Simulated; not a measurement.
# SrAs2Ru2: structure and electronic properties

This session takes SrAs2Ru2 and sets out to find the equilibrium cell, compute bands, density of states and charges and compare with the cell as listed.

Program: an electronic-structure code. Level of theory: DFT PBE, scalar-relativistic, plane waves, PAW. These are calculated values, not measurements.

2 further runs of the same task are left out: 2 that didn't finish.

**Measured values to compare with.**

From “Magnetic, Thermal, and Transport Properties of Layered Arsenides BaRu2As2 and SrRu2As2”, 2009, arxiv:0901.4582, for a powder of SrAs2Ru2: lattice constant a 4.1713 ± 0.0001 Å; lattice constant c 11.1845 ± 0.0004 Å.

The results are compared with them further down.

## Step 1: The structure to begin with

The structure is tetragonal, space group I4/mmm (No. 139). The conventional cell has a = 4.175 Å, b = 4.175 Å, c = 11.401 Å, α = 90.00°, β = 90.00°, γ = 90.00°. Around Sr (site symmetry 4/mmm) lie 8 As at 3.37 Å and 8 Ru at 3.53 Å. Ru (site symmetry -4m2) is surrounded by 4 As at 2.42 Å.

Coordinates:

```cif
data_structure
_symmetry_space_group_name_H-M 'P 1'
_symmetry_Int_Tables_number 1
_cell_length_a 6.4195
_cell_length_b 6.4195
_cell_length_c 6.4195
_cell_angle_alpha 142.049
_cell_angle_beta 142.049
_cell_angle_gamma 54.755
_cell_volume 99.35
loop_
_atom_site_label
_atom_site_type_symbol
_atom_site_fract_x
_atom_site_fract_y
_atom_site_fract_z
_atom_site_occupancy
Sr1 Sr 0.00000 0.00000 0.00000 1
As1 As 0.64322 0.64322 0.00000 1
As2 As 0.35678 0.35678 0.00000 1
Ru1 Ru 0.25000 0.75000 0.50000 1
Ru2 Ru 0.75000 0.25000 0.50000 1
```

Source of the structure: the Materials Project (structure only).

## Step 2: A first look at the start

input.yaml

```yaml
crystal:
  lattice:
    - [-2.0874049957, 2.0874049957, 5.7004824007]
    - [2.0874049957, -2.0874049957, 5.7004824007]
    - [2.0874049957, 2.0874049957, -5.7004824007]
  atoms:
    - { symbol: Sr, position: [0.0, 0.0, 0.0] }
    - { symbol: As, position: [0.64322202, 0.64322202, 0.0] }
    - { symbol: As, position: [0.35677798, 0.35677798, 0.0] }
    - { symbol: Ru, position: [0.25, 0.75, 0.5] }
    - { symbol: Ru, position: [0.75, 0.25, 0.5] }
basis:
  ecutwfc: 420
kpoints:
  mp_grid: { grid: [6, 6, 6] }
hamiltonian:
  xc: pbe
scf:
  occupations: { method: gaussian, width: 0.1 }
output:
  forces: true
  stress: true
  eigenvalues: true
```

Command:

```sh
$ dft run input.yaml --threads 2 --pin off --max-ram 5120MiB --backend cpu --events-out ev --progress --plain --runs-dir out
```

Output, cut to the lines that bear on the results:

```text
Warning: RAYON_NUM_THREADS=2 ignored (pool sized by the plan → 2); use --threads N
[...]
Pseudopotentials: kind: paw
Pseudopotential: Sr, paw, valence charge 10, recommended cutoff 420 eV (normal), Sr.paw
Pseudopotential: As, paw, valence charge 15, recommended cutoff 420 eV (normal), As.paw
Pseudopotential: Ru, paw, valence charge 16, recommended cutoff 420 eV (normal), Ru.paw
Functional definition: PBE
[...]
Crystal: 5 atoms, lattice volume = 99.354 Å³
Basis set: ecut = 420 eV, 1959 PW (Γ), FFT grids on a1+a3, a2+a3, a3, exchange–correlation on 60×60×90 points (8 copies of the dense FFT grid, shifted against one another)
Bands: 44, of which v1, the nominal top of the filled ones, is band 36 counted from 1 (35 counted from 0)
[...]
SCF converged after 9 iterations
Free energy (F): -25017.153739 eV
[...]
E sigma→0 (E₀):  -25017.149450 eV
Entropy (-TS):   -0.008577 eV (-1.715 meV/atom)
Fermi energy:    14.096501 eV
[...]
--- Forces (eV/Å), atoms counted from 1 ---
  atom   1  Sr     0.00000000     0.00000000     0.00000000
  atom   2  As     0.00000000     0.00000000    -0.38613814
  atom   3  As     0.00000000     0.00000000     0.38613814
  atom   4  Ru     0.00000000     0.00000000     0.00000000
  atom   5  Ru     0.00000000    -0.00000000     0.00000000
[...]
--- Stress (GPa, compression-positive) ---
        2.611909      -0.000000       0.000000
       -0.000000       2.611909      -0.000000
       -0.000000      -0.000000       1.572208
  P = ⅓ Tr σ = 2.2653 GPa (22.653 kbar)
--- Band table (eV; the first three rows and the last of 30) ---
[...]
```

Wall time 4.5 s (2 threads of Arm Neoverse V1, shared host); peak memory 0.43 GiB.

Read-out: pressure 2.3 GPa, largest force 0.39 eV/Å, gap on this mesh none (metal). The gap decides the next run's mesh: 12×12×12 points.

(Continued in part 2 of 4.)
